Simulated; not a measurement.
# MgSe: stress in a strained cell

MgSe is deformed so: zz strain of +1 %. What stress and forces result, by LAPW, PAW and all-electron datasets made for the crystal?

Program: an electronic-structure code. Level of theory: DFT PBE, scalar-relativistic. These are calculated values, not measurements.

## Step 1: The structure to begin with

Symmetry: P6_3mc, No. 186, hexagonal system. The conventional cell has a = 4.221 Å, b = 4.221 Å, c = 6.817 Å, α = 90.00°, β = 90.00°, γ = 120.00°. Around Mg (site symmetry 3m) lie 4 Se at 2.57 to 2.58 Å. Around Se (site symmetry 3m) lie 4 Mg at 2.57 to 2.58 Å.

Coordinates:

```
CELL_PARAMETERS angstrom
4.22147 0.00000 0.00000
-2.11073 3.65590 0.00000
0.00000 0.00000 6.81672
ATOMIC_POSITIONS crystal
Mg 0.66667 0.33333 0.49831
Mg 0.33333 0.66667 0.99831
Se 0.66667 0.33333 0.87669
Se 0.33333 0.66667 0.37669
```

Atoms are numbered in the order of the input: Mg1, Mg2, Se3, Se4.

## Step 2: After the deformation

Space group P6_3mc before, P6_3mc after.

## Step 3: Full-potential LAPW

Contents of input.yaml:

```yaml
crystal:
  lattice:
    - [4.2214672133, 0.0, 0.0]
    - [-2.1107336067, 3.655897848, 0.0]
    - [0.0, 0.0, 6.8848850083]
  atoms:
    - { symbol: Mg, position: [0.6666666667, 0.3333333333, 0.49831224] }
    - { symbol: Mg, position: [0.3333333333, 0.6666666667, 0.99831224] }
    - { symbol: Se, position: [0.6666666667, 0.3333333333, 0.87668776] }
    - { symbol: Se, position: [0.3333333333, 0.6666666667, 0.37668776] }
kpoints:
  mp_grid: { grid: [7, 7, 4] }
  band_path:
    path:
      - [0.0, 0.0, 0.0]
      - [0.5, 0.0, 0.0]
      - [0.3333333333, 0.3333333333, 0.0]
      - [0.0, 0.0, 0.0]
      - [0.0, 0.0, 0.5]
      - [0.5, 0.0, 0.5]
      - [0.3333333333, 0.3333333333, 0.5]
      - [0.0, 0.0, 0.5]
      - [0.5, 0.0, 0.5]
    npoints: 5
scf:
  occupations: { method: fermi_dirac, width: 0.01 }
hamiltonian:
  xc: pbe
  pseudopotentials: { kind: all_electron, lapw: { basis_error: 0.0005 } }
output:
  forces: true
  stress: true
  eigenvalues: true
```

Command:

```
dft run input.yaml --threads 1 --pin off --max-ram 6144MiB --backend cpu --events-out ev --progress --plain --runs-dir out
```

The program printed (excerpt; [...] marks lines left out):

```text
LAPW: plane waves up to 8.021 Å⁻¹, error target 5.0e-4 eV per atom; small_component_spin mean_spin; Mg in spheres of 1.222 Å, 10 of its electrons in bands, Dirac shells []; Se in spheres of 1.355 Å, 24 of its electrons in bands, Dirac shells []
[...]
Pseudopotentials: kind: all_electron
Pseudopotential: Mg, LAPW, valence charge 10, Koelling and Harmon's equation, gaussian nucleus
Pseudopotential: Se, LAPW, valence charge 24, Koelling and Harmon's equation, gaussian nucleus
Functional definition: PBE
[...]
Crystal: 4 atoms, lattice volume = 106.256 Å³
Basis set: ecut = 245.15081160022862 eV, 941 PW (Γ), exchange–correlation at level 2
Bands: 41, of which v1, the nominal top of the filled ones, is band 34 counted from 1 (33 counted from 0)
Symmetry: 12 space group operations
Space group: P63mc (ITA 186), of the structure as read, at distance tolerance 4.7e-5 Å
k-points: 24 of 196 (time reversal used)
[...]
SCF iter   1: F=—  HF=-143159.816250 eV  |F-HF|=—  |Δ(HF+E_count)|=         —  Δρ=3.15e-2  dr2=2.16e0  ethr=3.18e-3  ⟨swp⟩=2.0  Hψ=6362  notcnv=0
[...]
the basis was enlarged: its passes take 489.9 KiB over the memory plan, 1 of 1 planned eigensolver slots
[...]
SCF iter   8: F=-143159.136675 eV  HF=-143159.136675 eV  |F-HF|=3.41e-7  |Δ(HF+E_count)|=   1.23e-5  Δρ=8.73e-6  dr2=9.57e-8  ethr=7.59e-9  ⟨swp⟩=3.0  Hψ=3033  notcnv=0
[...]
NSCF: frozen V_eff on 41 k-points
SCF converged after 8 iterations
Free energy (F): -143159.136675 eV
[...]
E sigma→0 (E₀):  -143159.136675 eV
Fermi energy:    5.583738 eV
[...]
--- Forces (eV/Å), atoms counted from 1 ---
  atom   1  Mg    -0.00000000     0.00000000     0.05417694
  atom   2  Mg     0.00000000    -0.00000000     0.05417694
  atom   3  Se    -0.00000000     0.00000000    -0.05425065
  atom   4  Se     0.00000000    -0.00000000    -0.05425065
[...]
--- Stress (GPa, compression-positive) ---
        0.933811       0.000000      -0.000000
        0.000000       0.933811       0.000000
       -0.000000       0.000000       0.108036
  P = ⅓ Tr σ = 0.6586 GPa (6.586 kbar)
--- Band table (eV; the first three rows and the last of 24) ---
[...]
```

Run time: 63 s. Hardware: 1 thread of Arm Neoverse V1, shared host; peak memory 0.37 GiB.

In short: pressure 0.66 GPa; gap 2.63 eV, direct at Γ; largest force 0.054 eV/Å.

## Step 4: PAW on the default files

Contents of input.yaml:

```yaml
crystal:
  lattice:
    - [4.2214672133, 0.0, 0.0]
    - [-2.1107336067, 3.655897848, 0.0]
    - [0.0, 0.0, 6.8848850083]
  atoms:
    - { symbol: Mg, position: [0.6666666667, 0.3333333333, 0.49831224] }
    - { symbol: Mg, position: [0.3333333333, 0.6666666667, 0.99831224] }
    - { symbol: Se, position: [0.6666666667, 0.3333333333, 0.87668776] }
    - { symbol: Se, position: [0.3333333333, 0.6666666667, 0.37668776] }
kpoints:
  mp_grid: { grid: [7, 7, 4] }
scf:
  occupations: { method: fermi_dirac, width: 0.01 }
hamiltonian:
  xc: pbe
  pseudopotentials: { kind: paw }
output:
  forces: true
  stress: true
  eigenvalues: true
  efg: { contact_densities: true }
```

Command:

```
dft run input.yaml --threads 1 --pin off --max-ram 6144MiB --backend cpu --events-out ev --progress --plain --runs-dir out
```

The program printed:

```text
Engine: dft
Pseudopotentials: kind: paw
Pseudopotential: Mg, paw, valence charge 10, recommended cutoff 420 eV (normal)
Pseudopotential: Se, paw, valence charge 16, recommended cutoff 420 eV (normal)
[... 1 set-up line as earlier in the session ...]
  parameter kappa = 0.804
  parameter beta = 0.06672455060314922
  exchange = pbe_x(kappa = kappa, mu = beta*pi^2/3)
  correlation = pbe_c(beta = beta)
Crystal: 4 atoms, lattice volume = 106.256 Å³
Basis set: ecut = 420 eV, 2093 PW (Γ), exchange–correlation on 60×60×96 points (8 copies of the dense FFT grid, shifted against one another)
Bands: 32, of which v1, the nominal top of the filled ones, is band 26 counted from 1 (25 counted from 0)
[... 2 set-up lines as earlier in the session ...]
k-points: 24 of 196 (time reversal used)
Non-local potential: Mg, projectors of the file, l = 0: 3, l = 1: 2, l = 2: 1
Non-local potential: Se, projectors of the file, l = 0: 2, l = 1: 2, l = 2: 3, l = 3: 1
PAW form: soft (Blöchl's): semilocal exchange-correlation on the pseudo side does not see the compensation charge
PAW one-centre angular grid: Mg, 110 points (default); XC on 64 Gauss nodes
PAW one-centre angular grid: Se, 590 points (default); XC on 64 Gauss nodes
Initial density: superposition of atomic densities (neutral atoms: chi_scale 0, normalization atom), corrected by the library's trained network
Initial wavefunctions: pseudopotential atomic-orbital guess
Functional: x = pbe(κ = 0.804, μ = 0.2195149727645171), c = pbe(β = 0.06672455060314922)
SCF iter   1: F=—  HF=-14790.801763 eV  |F-HF|=—  |Δ(HF+E_count)|=         —  Δρ=6.04e-4  dr2=5.34e-4  ethr=1.77e-3  ⟨swp⟩=6.5  Hψ=3317  notcnv=0
preconditioner: auto → Resta (q_TF=auto, 2.422 Å⁻¹)  ε∞=3.1  [insulator: Δε(μ)=2.632 eV  Ē_g=9.974 eV  σ=0.010 eV  W_gap=1.00  n_scr=22 (ndim 8)  ℏωp=14.4 eV  f_vac=0.121  D(μ)=0.00/eV (n_scr^D=0)  ε∞_Penn≈3.1]
SCF iter   2: F=—  HF=-14790.800746 eV  |F-HF|=—  |Δ(HF+E_count)|=   1.02e-3  Δρ=3.66e-4  dr2=2.12e-4  ethr=1.03e-6  ⟨swp⟩=2.5  Hψ=1709  notcnv=0  defer=42
SCF iter   3: F=—  HF=-14790.800703 eV  |F-HF|=—  |Δ(HF+E_count)|=   4.26e-5  Δρ=1.60e-4  dr2=2.81e-5  ethr=4.07e-7  ⟨swp⟩=3.0  Hψ=1452  notcnv=0  defer=18
automatic band count: iteration 3 solves 31 bands in place of 32: the levels show a gap, and the empty bands left out lie too high to hold charge; the band table lists the bands solved (type scf.n_extra_bands for more)
SCF iter   4: F=—  HF=-14790.800726 eV  |F-HF|=—  |Δ(HF+E_count)|=   2.35e-5  Δρ=6.32e-5  dr2=3.53e-6  ethr=5.40e-8  ⟨swp⟩=2.0  Hψ=1302  notcnv=0  defer=18
SCF iter   5: F=—  HF=-14790.800731 eV  |F-HF|=—  |Δ(HF+E_count)|=   4.25e-6  Δρ=2.64e-5  dr2=6.80e-7  ethr=6.79e-9  ⟨swp⟩=2.0  Hψ=1062  notcnv=0  defer=18
SCF iter   6: F=-14790.800731 eV  HF=-14790.800731 eV  |F-HF|=1.73e-8  |Δ(HF+E_count)|=   3.78e-7  Δρ=3.97e-6  dr2=1.43e-8  ethr=1.92e-10  ⟨swp⟩=5.4  Hψ=3608  notcnv=0
SCF 1 converged in 6 iterations: F = -14790.800731 eV  dr2 = 1.43e-8
SCF converged after 6 iterations
Free energy (F): -14790.800731 eV
Harris-Foulkes:  -14790.800731 eV  (|F-HF|=1.73e-8)
Internal energy: -14790.800731 eV  (E = F + TS)
E sigma→0 (E₀):  -14790.800731 eV
Fermi energy:    5.427057 eV
--- Per-component energies (eV) ---
  E_band       = -1551.269936
  E_kinetic    = 391.220036
  E_local      = -8857.029563  (includes V_loc(G=0)·N_el)
  E_nonlocal   = -1002.477619
  E_hartree    = 3903.329853
  E_xc         = -268.031309
  E_vxc        = -273.276436  (∫ρ·V_xc dr)
  E_paw        = -4406.541546  (= ΣΔE_a)
  E_vpaw       = 383.632935  (= ΣTr[D̂ρ^β])
  E_aug_tail   = -0.001175  (compensation charges beyond the density's cutoff)
  E_ewald      = -4551.269408
  E_smearing   = -0.000000  (= −TS)
  E_closure    = 0.000000  (closes the sum)
  Σ components = -14790.800731   (vs F -14790.800731, Δ=0.00e0)
--- Forces (eV/Å), atoms counted from 1 ---
  atom   1  Mg    -0.00000000     0.00000000     0.05398344
  atom   2  Mg     0.00000000    -0.00000000     0.05398344
  atom   3  Se    -0.00000000     0.00000000    -0.05404271
  atom   4  Se     0.00000000    -0.00000000    -0.05404271
  max |Σ_I F_I| component: 1.19e-4 eV/Å
--- Stress (GPa, compression-positive) ---
        0.928977      -0.000000      -0.000000
        0.000000       0.928977       0.000000
       -0.000000       0.000000       0.102645
  P = ⅓ Tr σ = 0.6535 GPa (6.535 kbar)
--- PAW observables at the nuclei: V_zz in 10²¹ V/m², potentials from the cell's mean, atoms counted from 1 ---
  atom   1  Mg V_zz =    +0.175063   η = 0.0000   by run symmetry: allowed
            electrostatic potential = -1098.936497 V   contact ρ = 7798.273076 e/Å³
  atom   2  Mg V_zz =    +0.175063   η = 0.0000   by run symmetry: allowed
            electrostatic potential = -1098.936497 V   contact ρ = 7798.273076 e/Å³
  atom   3  Se V_zz =    +0.334417   η = 0.0000   by run symmetry: allowed
            electrostatic potential = -4707.114324 V   contact ρ = 262867.665787 e/Å³
  atom   4  Se V_zz =    +0.334417   η = 0.0000   by run symmetry: allowed
            electrostatic potential = -4707.114324 V   contact ρ = 262867.665787 e/Å³
--- Band table (eV; the first three rows and the last of 24) ---
  k-point 0: bands = ["-70.3351", "-70.3351", "-41.4415", "-41.4411", "-41.4411", "-41.4411", "-41.4410", "-41.4410", "-41.4369", "-41.4369", "-41.4368", "-41.4368", "-37.0924", "-37.0907", "-37.0885", "-37.0885", "-37.0883", "-37.0883", "-7.5119", "-6.9595", "0.9179", "3.6608", "3.6608", "4.0752", "4.0752", "4.1076", "6.7457", "8.0773", "10.9600", "10.9600", "11.3755"]
  k-point 1: bands = ["-70.3351", "-70.3351", "-41.4414", "-41.4412", "-41.4411", "-41.4411", "-41.4410", "-41.4410", "-41.4369", "-41.4369", "-41.4369", "-41.4369", "-37.0921", "-37.0910", "-37.0885", "-37.0885", "-37.0883", "-37.0883", "-7.4394", "-7.0502", "1.2456", "3.3290", "3.7176", "3.7176", "4.0104", "4.0104", "7.5147", "8.2028", "10.9561", "10.9561", "11.0267"]
  k-point 2: bands = ["-70.3351", "-70.3351", "-41.4413", "-41.4413", "-41.4410", "-41.4410", "-41.4410", "-41.4410", "-41.4369", "-41.4369", "-41.4369", "-41.4369", "-37.0915", "-37.0915", "-37.0884", "-37.0884", "-37.0884", "-37.0884", "-7.2538", "-7.2538", "2.1342", "2.1342", "3.8600", "3.8600", "3.8600", "3.8600", "8.2866", "8.2866", "11.0381", "11.0381", "11.1528"]
  k-point 23: bands = ["-70.3351", "-70.3351", "-41.4412", "-41.4412", "-41.4409", "-41.4409", "-41.4408", "-41.4408", "-41.4369", "-41.4369", "-41.4368", "-41.4368", "-37.0915", "-37.0915", "-37.0894", "-37.0894", "-37.0890", "-37.0890", "-6.8420", "-6.8420", "1.2895", "1.2895", "2.3455", "2.3455", "3.5317", "3.5317", "9.0226", "9.0226", "10.2472", "10.2472", "11.6782"]
```

Wall time 11 s (1 thread of Arm Neoverse V1, shared host); peak memory 0.35 GiB.

This run gives: pressure 0.65 GPa; gap on the k mesh 2.64 eV; largest force 0.054 eV/Å; Vzz Mg1 0.18 (η = 0.00), Se3 0.33 (η = 0.00) (10²¹ V/m²).

## Step 5: Datasets made for this crystal

input.yaml: that of step 4 with these lines changed.

```diff
@@ -16,3 +16,3 @@
   xc: pbe
-  pseudopotentials: { kind: paw }
+  pseudopotentials: { kind: all_electron, datasets: crystal }
 output:
```

Command:

```
dft run input.yaml --threads 1 --pin off --max-ram 6144MiB --backend cpu --events-out ev --progress --plain --runs-dir out
```

The program printed (excerpt; [...] marks lines left out):

```text
[...]
[... 1 set-up line as earlier in the session ...]
Pseudopotential: Mg, paw, valence charge 10, recommended cutoff 160 eV (normal), Koelling and Harmon's equation, gaussian nucleus
Pseudopotential: Se, paw, valence charge 16, recommended cutoff 160 eV (normal), Koelling and Harmon's equation, gaussian nucleus
[... 1 set-up line as earlier in the session ...]
[...]
Crystal: 4 atoms, lattice volume = 106.256 Å³
Basis set: ecut = 160 eV, 525 PW (Γ), exchange–correlation on 40×40×64 points (8 copies of the dense FFT grid, shifted against one another)
Bands: 12, of which v1, the nominal top of the filled ones, is band 8 counted from 1 (7 counted from 0)
[... 2 set-up lines as earlier in the session ...]
k-points: 24 of 196 (time reversal used)
[...]
       -0.000000       0.000000       0.105162
  P = ⅓ Tr σ = 0.6555 GPa (6.555 kbar)
  It holds what live shells' own plane waves past their cutoff add
--- PAW observables at the nuclei: V_zz in 10²¹ V/m², potentials from the cell's mean, atoms counted from 1 ---
  atom   1  Mg V_zz =    +0.188132   η = 0.0000   by run symmetry: allowed
            electrostatic potential = -1098.920078 V   contact ρ = 7802.660585 e/Å³
  atom   2  Mg V_zz =    +0.188132   η = 0.0000   by run symmetry: allowed
            electrostatic potential = -1098.920078 V   contact ρ = 7802.660585 e/Å³
  atom   3  Se V_zz =    +0.341362   η = 0.0000   by run symmetry: allowed
            electrostatic potential = -4707.070402 V   contact ρ = 262938.148547 e/Å³
  atom   4  Se V_zz =    +0.341362   η = 0.0000   by run symmetry: allowed
            electrostatic potential = -4707.070402 V   contact ρ = 262938.148547 e/Å³
--- Band table (eV; the first three rows and the last of 24) ---
  k-point 0: bands = ["-7.3528", "-6.8012", "1.0758", "3.8193", "3.8193", "4.2342", "4.2342", "4.2666", "6.9001", "8.2320"]
[...]
```

Run time: 12 s. Hardware: 1 thread of Arm Neoverse V1, shared host; peak memory 0.49 GiB.

Result: pressure 0.66 GPa; gap on the k mesh 2.63 eV; largest force 0.054 eV/Å; Vzz Mg1 0.19 (η = 0.00), Se3 0.34 (η = 0.00) (10²¹ V/m²).

## Step 6: Stress and forces compared

Stress (GPa, compression positive):

```
          method    xx    yy    zz    yz    xz    xy
            LAPW  0.93  0.93  0.11  0.00  0.00  0.00
             PAW  0.93  0.93  0.10  0.00  0.00  0.00
crystal datasets  0.93  0.93  0.11  0.00  0.00  0.00
```

Forces (eV/Å):

| atom | LAPW x | LAPW y | LAPW z | PAW x | PAW y | PAW z | crystal datasets x | crystal datasets y | crystal datasets z |
| --- | --- | --- | --- | --- | --- | --- | --- | --- | --- |
| Mg1 | 0.000 | 0.000 | 0.054 | 0.000 | 0.000 | 0.054 | 0.000 | 0.000 | 0.054 |
| Mg2 | 0.000 | 0.000 | 0.054 | 0.000 | 0.000 | 0.054 | 0.000 | 0.000 | 0.054 |
| Se3 | 0.000 | 0.000 | -0.054 | 0.000 | 0.000 | -0.054 | 0.000 | 0.000 | -0.054 |
| Se4 | 0.000 | 0.000 | -0.054 | 0.000 | 0.000 | -0.054 | 0.000 | 0.000 | -0.054 |

| method | pressure (GPa) | gap on the k mesh (eV) | largest force (eV/Å) | Vzz Mg1 (10²¹ V/m²) | Vzz Se3 (10²¹ V/m²) | SCF cycles, all passes |
| --- | --- | --- | --- | --- | --- | --- |
| LAPW | 0.66 | 2.63 | 0.054 | – | – | 8 |
| PAW | 0.65 | 2.64 | 0.054 | 0.18 | 0.33 | 6 |
| crystal datasets | 0.66 | 2.63 | 0.054 | 0.19 | 0.34 | 8 |

## Step 7: What came out

```
                                 quantity                                           value
                                 pressure  LAPW 0.66, PAW 0.65, crystal datasets 0.66 GPa
largest shear or deviatoric stress (LAPW)                                        0.55 GPa
```

In words: The largest part of the stress beyond the pressure is 0.55 GPa in size, in the zz component; the atoms are carried along and not relaxed. No run of the undeformed cell stands beside it, so the pressure holds what the given cell had before the change. PAW: stress within 0.01 GPa of LAPW, forces within 1 meV/Å. Crystal datasets: stress within 0.01 GPa of LAPW, forces within 1 meV/Å.
